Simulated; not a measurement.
**Rh: biaxial against axial strain**

Aim: for Rh, strain the cell in the xy plane and along z independently.

Computed with an electronic-structure code (DFT PBEsol, scalar-relativistic, plane waves, PAW, unless a step's input says otherwise).

## Step 1: Starting point

It takes space group Fm-3m (No. 225, cubic). Conventional cell: a = 3.803 Å, b = 3.803 Å, c = 3.803 Å, α = 90.00°, β = 90.00°, γ = 90.00°. Rh (site symmetry m-3m) has 12 Rh at 2.69 Å in its first shell of neighbours.

Coordinates:

```cif
data_structure
_symmetry_space_group_name_H-M 'Fm-3m'
_symmetry_Int_Tables_number 225
_cell_length_a 3.8031
_cell_length_b 3.8031
_cell_length_c 3.8031
_cell_angle_alpha 90.000
_cell_angle_beta 90.000
_cell_angle_gamma 90.000
_cell_volume 55.01
loop_
_atom_site_label
_atom_site_type_symbol
_atom_site_symmetry_multiplicity
_atom_site_Wyckoff_symbol
_atom_site_fract_x
_atom_site_fract_y
_atom_site_fract_z
_atom_site_occupancy
Rh1 Rh 4 a 0.00000 0.00000 0.00000 1
```

No relaxation comes first: the listed cell is the starting point.

## Step 2: The reference cell

Reference values: F = -6338.7493 eV; pressure -5.07 GPa; largest force 0.000 eV/Å; gap on the mesh none (metal). It was computed beforehand with the settings of the runs below.

## Step 3: The scan: biaxial against axial strain

The cell is strained by p along both x and y and by q along z, with fractional coordinates fixed.

## Step 4: At p = -0.030, q = -0.030

Contents of input.yaml:

```yaml
crystal:
  lattice:
    - [0.0, 1.8445035, 1.8445035]
    - [1.8445035, 0.0, 1.8445035]
    - [1.8445035, 1.8445035, 0.0]
  atoms:
    - { symbol: Rh, position: [0.0, 0.0, 0.0] }
basis:
  ecutwfc: 420
kpoints:
  mp_grid: { grid: [22, 22, 22] }
hamiltonian:
  xc: pbesol
scf:
  occupations: { method: gaussian, width: 0.15 }
output:
  forces: true
  stress: true
  eigenvalues: true
  write_density: true
  write_potential: true
  elf: true
  volumetric_format: npy
```

Run with:

```bash
$ dft run input.yaml --threads 1 --pin off --max-ram 2560MiB --backend cpu --events-out ev --progress --plain --runs-dir out
```

The log of the run, cut to the lines that bear on the results:

```text
Warning: RAYON_NUM_THREADS=1 ignored (pool sized by the plan → 1); use --threads N
[...]
Pseudopotentials: kind: paw
Pseudopotential: Rh, paw, valence charge 17, recommended cutoff 420 eV (normal), Rh.paw
Functional definition: PBEsol
[...]
Crystal: 1 atoms, lattice volume = 12.551 Å³
Basis set: ecut = 420 eV, 259 PW (Γ), exchange–correlation on 36×36×36 points (8 copies of the dense FFT grid, shifted against one another)
Bands: 13, of which v1, the nominal top of the filled ones, is band 9 counted from 1 (8 counted from 0)
Symmetry: 48 space group operations
Space group: Fm-3m (ITA 225), of the structure as read, at distance tolerance 2.3e-5 Å
k-points: 328 of 10648
[...]
SCF converged after 6 iterations
Free energy (F): -6338.680944 eV
[...]
E sigma→0 (E₀):  -6338.674463 eV
Entropy (-TS):   -0.012962 eV (-12.962 meV/atom)
Fermi energy:    24.989600 eV
[...]
--- Forces (eV/Å), atoms counted from 1 ---
  atom   1  Rh    -0.00000000     0.00000000    -0.00000000
[...]
--- Stress (GPa, compression-positive) ---
       26.100512       0.000000       0.000000
       -0.000000      26.100512       0.000000
        0.000000       0.000000      26.100512
  P = ⅓ Tr σ = 26.1005 GPa (261.005 kbar)
--- Band table (eV; the first three rows and the last of 328) ---
  k-point 0: bands = ["-54.1252", "-21.4754", "-21.4754", "-21.4754", "16.2507", "21.4214", "21.4214", "21.4214", "23.8580", "23.8580", "40.5775", "46.3928", "46.3928"]
[...]
```

Wall time 9.3 s (1 thread of Intel Xeon at 2.50GHz (Skylake/Cascade Lake), shared host); peak memory 0.35 GiB.

The maps below are laid out on this run's own conventional cell (a, b, c = 3.689, 3.689, 3.689 Å).

Density in a lattice plane of the grid's cell (edges 3.69 and 3.69 Å, at 0.000 of the third edge), which holds Rh.

Ten even steps from '0' (0.19 e/Å³) to '9' (15.14 e/Å³):
```
986421000000000000012468
664310000000000000001346
332110000000000000001123
111000000000000000000011
000000000000000000000000
000000000011111000000000
000000001123332110000000
000000001346664310000000
000000012468986421000000
000000013579997531000000
000000012468986421000000
000000001346664310000000
000000001123332110000000
000000000011111000000000
000000000000000000000000
111000000000000000000011
332110000000000000001123
664310000000000000001346
986421000000000000012468
997531000000000000013579
```
Columns run along the first of these edges and rows up along the second, over one cell in 24 and 20 even steps from the bottom left corner. Atoms in the plane (fractional): Rh at (0.00, 0.00), Rh at (0.50, 0.50).

ELF in the same plane.

Values, 12 rows by 12 columns:
```
0.77 0.73 0.57 0.29 0.22 0.21 0.20 0.21 0.22 0.29 0.57 0.73
0.66 0.57 0.38 0.25 0.25 0.22 0.21 0.22 0.25 0.25 0.38 0.57
0.35 0.29 0.25 0.28 0.25 0.29 0.35 0.29 0.25 0.27 0.25 0.29
0.21 0.22 0.25 0.25 0.38 0.57 0.66 0.57 0.38 0.25 0.25 0.22
0.20 0.21 0.22 0.29 0.57 0.73 0.77 0.73 0.57 0.29 0.22 0.21
0.19 0.20 0.21 0.35 0.66 0.77 0.77 0.77 0.66 0.35 0.21 0.20
0.20 0.21 0.22 0.29 0.57 0.73 0.77 0.73 0.57 0.29 0.22 0.21
0.21 0.22 0.25 0.25 0.38 0.57 0.66 0.57 0.38 0.25 0.25 0.22
0.35 0.29 0.25 0.27 0.25 0.29 0.35 0.29 0.25 0.28 0.25 0.29
0.66 0.57 0.38 0.25 0.25 0.22 0.21 0.22 0.25 0.25 0.38 0.57
0.77 0.73 0.57 0.29 0.22 0.21 0.20 0.21 0.22 0.29 0.57 0.73
0.77 0.77 0.66 0.35 0.21 0.20 0.19 0.20 0.21 0.35 0.66 0.77
```
Columns run along the first of these edges and rows up along the second, over one cell in 12 and 12 even steps from the bottom left corner. Atoms in the plane (fractional): Rh at (0.00, 0.00), Rh at (0.50, 0.50).

Both are smooth fields of the valence electrons: close to the nuclei they are not physical.

## Step 5: p = -0.030, q = 0.000

input.yaml, as its differences from that of step 4:

```diff
@@ -2,4 +2,4 @@
   lattice:
-    - [0.0, 1.8445035, 1.8445035]
-    - [1.8445035, 0.0, 1.8445035]
+    - [0.0, 1.8445035, 1.90155]
+    - [1.8445035, 0.0, 1.90155]
     - [1.8445035, 1.8445035, 0.0]
```

Run with:

```bash
$ dft run input.yaml --threads 1 --pin off --max-ram 2560MiB --backend cpu --events-out ev --progress --plain --runs-dir out
```

The log of the run, cut to the lines that bear on the results:

```text
[...]
SCF converged after 6 iterations
Free energy (F): -6338.721788 eV
[...]
E sigma→0 (E₀):  -6338.715012 eV
Entropy (-TS):   -0.013551 eV (-13.551 meV/atom)
Fermi energy:    24.041874 eV
[...]
--- Forces (eV/Å), atoms counted from 1 ---
  atom   1  Rh    -0.00000000    -0.00000000     0.00000000
[...]
--- Stress (GPa, compression-positive) ---
       17.360157       0.000000      -0.000000
        0.000000      17.360157      -0.000000
       -0.000000      -0.000000       8.190862
  P = ⅓ Tr σ = 14.3037 GPa (143.037 kbar)
--- Band table (eV; the first three rows and the last of 834) ---
  k-point 0: bands = ["-54.9649", "-22.3779", "-22.3587", "-22.3587", "15.5355", "20.4012", "20.7672", "20.7672", "22.7325", "23.1818", "39.7071", "44.6900", "45.6767"]
[...]
```

It took 26 s on 1 thread of Intel Xeon at 2.50GHz (Skylake/Cascade Lake), shared host; peak memory 0.44 GiB.

The maps below are laid out on this run's own conventional cell (a, b, c = 2.609, 2.609, 3.803 Å).

Density in a lattice plane of the grid's cell (edges 2.61 and 3.80 Å, at 0.000 of the third edge), which holds Rh.

Ten even steps from ' ' (0.18 e/Å³) to '@' (15.14 e/Å³):
```
%%%%**==::..          ..::==**%%
**++==::..              ..::==++
----::..                  ..::--
....                          ..
                                
                                
                                
                                
                                
                                
                                
                                
                                
                                
                                
....                          ..
----::..                  ..::--
**++==::..              ..::==++
%%%%**==::..          ..::==**%%
@@@@##==::..          ..::==##@@
```
Columns run along the first of these edges and rows up along the second, over one cell in 16 and 20 even steps from the bottom left corner. Atoms in the plane (fractional): Rh at (0.00, 0.00).

ELF in the same plane.

Values, 12 rows by 8 columns:
```
0.77 0.72 0.50 0.25 0.27 0.25 0.50 0.72
0.65 0.55 0.32 0.22 0.28 0.22 0.32 0.55
0.32 0.26 0.22 0.27 0.29 0.27 0.22 0.26
0.21 0.22 0.26 0.28 0.28 0.28 0.26 0.22
0.20 0.21 0.24 0.26 0.27 0.26 0.24 0.21
0.19 0.20 0.23 0.26 0.27 0.26 0.23 0.20
0.20 0.21 0.24 0.26 0.27 0.26 0.24 0.21
0.21 0.22 0.26 0.28 0.28 0.28 0.26 0.22
0.32 0.26 0.22 0.27 0.29 0.27 0.22 0.26
0.65 0.55 0.32 0.22 0.28 0.22 0.32 0.55
0.77 0.72 0.50 0.25 0.27 0.25 0.50 0.72
0.77 0.76 0.60 0.29 0.27 0.29 0.60 0.76
```
Columns run along the first of these edges and rows up along the second, over one cell in 8 and 12 even steps from the bottom left corner. Atoms in the plane (fractional): Rh at (0.00, 0.00).

Both are smooth fields of the valence electrons: close to the nuclei they are not physical.

## Step 6: Point p = -0.030, q = 0.030

Contents of input.yaml:

```yaml
crystal:
  lattice:
    - [0.0, 1.8445035, 1.9585965]
    - [1.8445035, 0.0, 1.9585965]
    - [1.8445035, 1.8445035, 0.0]
  atoms:
    - { symbol: Rh, position: [0.0, 0.0, 0.0] }
basis:
  ecutwfc: 420
kpoints:
  mp_grid: { grid: [22, 22, 22] }
hamiltonian:
  xc: pbesol
scf:
  occupations: { method: gaussian, width: 0.15 }
output:
  forces: true
  stress: true
  eigenvalues: true
```

Run with:

```bash
$ dft run input.yaml --threads 1 --pin off --max-ram 2560MiB --backend cpu --events-out ev --progress --plain --runs-dir out
```

The log of the run, cut to the lines that bear on the results:

```text
[...]
SCF converged after 6 iterations
Free energy (F): -6338.723227 eV
[...]
E sigma→0 (E₀):  -6338.716163 eV
Entropy (-TS):   -0.014127 eV (-14.127 meV/atom)
Fermi energy:    23.148004 eV
[...]
--- Forces (eV/Å), atoms counted from 1 ---
  atom   1  Rh     0.00000000     0.00000000     0.00000000
[...]
--- Stress (GPa, compression-positive) ---
       10.338486       0.000000       0.000000
        0.000000      10.338486       0.000000
        0.000000       0.000000      -6.504336
  P = ⅓ Tr σ = 4.7242 GPa (47.242 kbar)
--- Band table (eV; the first three rows and the last of 834) ---
  k-point 0: bands = ["-55.7549", "-23.2224", "-23.1862", "-23.1862", "14.8679", "19.4500", "20.1586", "20.1586", "21.6695", "22.5293", "38.9090", "43.1478", "44.9728"]
[...]
```

It took 18 s on 1 thread of Intel Xeon at 2.50GHz (Skylake/Cascade Lake), shared host; peak memory 0.43 GiB.

## Step 7: Point p = 0.000, q = -0.030

input.yaml, as its differences from that of step 6:

```diff
@@ -2,5 +2,5 @@
   lattice:
-    - [0.0, 1.8445035, 1.9585965]
-    - [1.8445035, 0.0, 1.9585965]
-    - [1.8445035, 1.8445035, 0.0]
+    - [0.0, 1.90155, 1.8445035]
+    - [1.90155, 0.0, 1.8445035]
+    - [1.90155, 1.90155, 0.0]
   atoms:
```

Run with:

```bash
$ dft run input.yaml --threads 1 --pin off --max-ram 2560MiB --backend cpu --events-out ev --progress --plain --runs-dir out
```

The log of the run, cut to the lines that bear on the results:

```text
[...]
SCF converged after 6 iterations
Free energy (F): -6338.744449 eV
[...]
E sigma→0 (E₀):  -6338.737338 eV
Entropy (-TS):   -0.014224 eV (-14.224 meV/atom)
Fermi energy:    23.123191 eV
[...]
--- Forces (eV/Å), atoms counted from 1 ---
  atom   1  Rh     0.00000000    -0.00000000     0.00000000
[...]
--- Stress (GPa, compression-positive) ---
        1.289375       0.000000       0.000000
        0.000000       1.289375       0.000000
        0.000000       0.000000       9.263724
  P = ⅓ Tr σ = 3.9475 GPa (39.475 kbar)
--- Band table (eV; the first three rows and the last of 834) ---
  k-point 0: bands = ["-55.7830", "-23.2348", "-23.2348", "-23.2169", "14.8466", "19.7727", "19.7727", "20.1073", "21.8826", "22.2927", "38.8377", "43.9850", "43.9850"]
[...]
```

Run time: 18 s. Hardware: 1 thread of Intel Xeon at 2.50GHz (Skylake/Cascade Lake), shared host; peak memory 0.43 GiB.

## Step 8: At p = 0.000, q = 0.030

input.yaml, as its differences from that of step 7:

```diff
@@ -2,4 +2,4 @@
   lattice:
-    - [0.0, 1.90155, 1.8445035]
-    - [1.90155, 0.0, 1.8445035]
+    - [0.0, 1.90155, 1.9585965]
+    - [1.90155, 0.0, 1.9585965]
     - [1.90155, 1.90155, 0.0]
```

Run with:

```bash
$ dft run input.yaml --threads 1 --pin off --max-ram 2560MiB --backend cpu --events-out ev --progress --plain --runs-dir out
```

The log of the run, cut to the lines that bear on the results:

```text
[...]
SCF converged after 6 iterations
Free energy (F): -6338.720535 eV
[...]
E sigma→0 (E₀):  -6338.712683 eV
Entropy (-TS):   -0.015705 eV (-15.705 meV/atom)
Fermi energy:    21.394801 eV
[...]
--- Forces (eV/Å), atoms counted from 1 ---
  atom   1  Rh    -0.00000000    -0.00000000     0.00000000
[...]
--- Stress (GPa, compression-positive) ---
      -10.009783       0.000000       0.000000
        0.000000     -10.009783      -0.000000
        0.000000       0.000000     -16.835567
  P = ⅓ Tr σ = -12.2850 GPa (-122.850 kbar)
--- Band table (eV; the first three rows and the last of 834) ---
  k-point 0: bands = ["-57.3289", "-24.8626", "-24.8469", "-24.8469", "13.5630", "18.2342", "18.5490", "18.5490", "20.2607", "20.6394", "37.1729", "41.7723", "42.6110"]
[...]
```

Run time: 19 s. Hardware: 1 thread of Intel Xeon at 2.50GHz (Skylake/Cascade Lake), shared host; peak memory 0.44 GiB.

## Step 9: At p = 0.030, q = -0.030

input.yaml, as its differences from that of step 8:

```diff
@@ -2,5 +2,5 @@
   lattice:
-    - [0.0, 1.90155, 1.9585965]
-    - [1.90155, 0.0, 1.9585965]
-    - [1.90155, 1.90155, 0.0]
+    - [0.0, 1.9585965, 1.8445035]
+    - [1.9585965, 0.0, 1.8445035]
+    - [1.9585965, 1.9585965, 0.0]
   atoms:
```

Run with:

```bash
$ dft run input.yaml --threads 1 --pin off --max-ram 2560MiB --backend cpu --events-out ev --progress --plain --runs-dir out
```

The log of the run, cut to the lines that bear on the results:

```text
[...]
SCF converged after 6 iterations
Free energy (F): -6338.704270 eV
[...]
E sigma→0 (E₀):  -6338.696379 eV
Entropy (-TS):   -0.015782 eV (-15.782 meV/atom)
Fermi energy:    21.414797 eV
[...]
--- Forces (eV/Å), atoms counted from 1 ---
  atom   1  Rh    -0.00000000     0.00000000    -0.00000000
[...]
--- Stress (GPa, compression-positive) ---
      -15.971790       0.000000       0.000000
        0.000000     -15.971790       0.000000
        0.000000       0.000000      -3.202187
  P = ⅓ Tr σ = -11.7153 GPa (-117.153 kbar)
--- Band table (eV; the first three rows and the last of 834) ---
  k-point 0: bands = ["-57.3012", "-24.8339", "-24.8339", "-24.8015", "13.5824", "18.2843", "18.2843", "18.8772", "20.0986", "20.8171", "37.2449", "41.7788", "41.7788"]
[...]
```

It took 20 s on 1 thread of Intel Xeon at 2.50GHz (Skylake/Cascade Lake), shared host; peak memory 0.44 GiB.

## Step 10: At p = 0.030, q = 0.000

input.yaml, as its differences from that of step 9:

```diff
@@ -2,4 +2,4 @@
   lattice:
-    - [0.0, 1.9585965, 1.8445035]
-    - [1.9585965, 0.0, 1.8445035]
+    - [0.0, 1.9585965, 1.90155]
+    - [1.9585965, 0.0, 1.90155]
     - [1.9585965, 1.9585965, 0.0]
```

Run with:

```bash
$ dft run input.yaml --threads 1 --pin off --max-ram 2560MiB --backend cpu --events-out ev --progress --plain --runs-dir out
```

The log of the run, cut to the lines that bear on the results:

```text
Warning: RAYON_NUM_THREADS=1 ignored (pool sized by the plan → 1); use --threads N
[...]
[... 3 set-up lines as earlier in the session ...]
[...]
Crystal: 1 atoms, lattice volume = 14.589 Å³
Basis set: ecut = 420 eV, 283 PW (Γ), exchange–correlation on 40×40×40 points (8 copies of the dense FFT grid, shifted against one another)
[...]
--- Forces (eV/Å), atoms counted from 1 ---
  atom   1  Rh     0.00000000     0.00000000     0.00000000
[...]
--- Stress (GPa, compression-positive) ---
      -20.530992       0.000000       0.000000
        0.000000     -20.530992       0.000000
        0.000000       0.000000     -14.547476
  P = ⅓ Tr σ = -18.5365 GPa (-185.365 kbar)
--- Band table (eV; the first three rows and the last of 834) ---
  k-point 0: bands = ["-58.0580", "-25.6193", "-25.6193", "-25.6041", "12.9649", "17.6681", "17.6681", "17.9562", "19.5045", "19.8514", "36.3778", "41.1050", "41.1050"]
[...]
```

It took 20 s on 1 thread of Intel Xeon at 2.50GHz (Skylake/Cascade Lake), shared host; peak memory 0.45 GiB.

(Continued in part 2 of 3.)
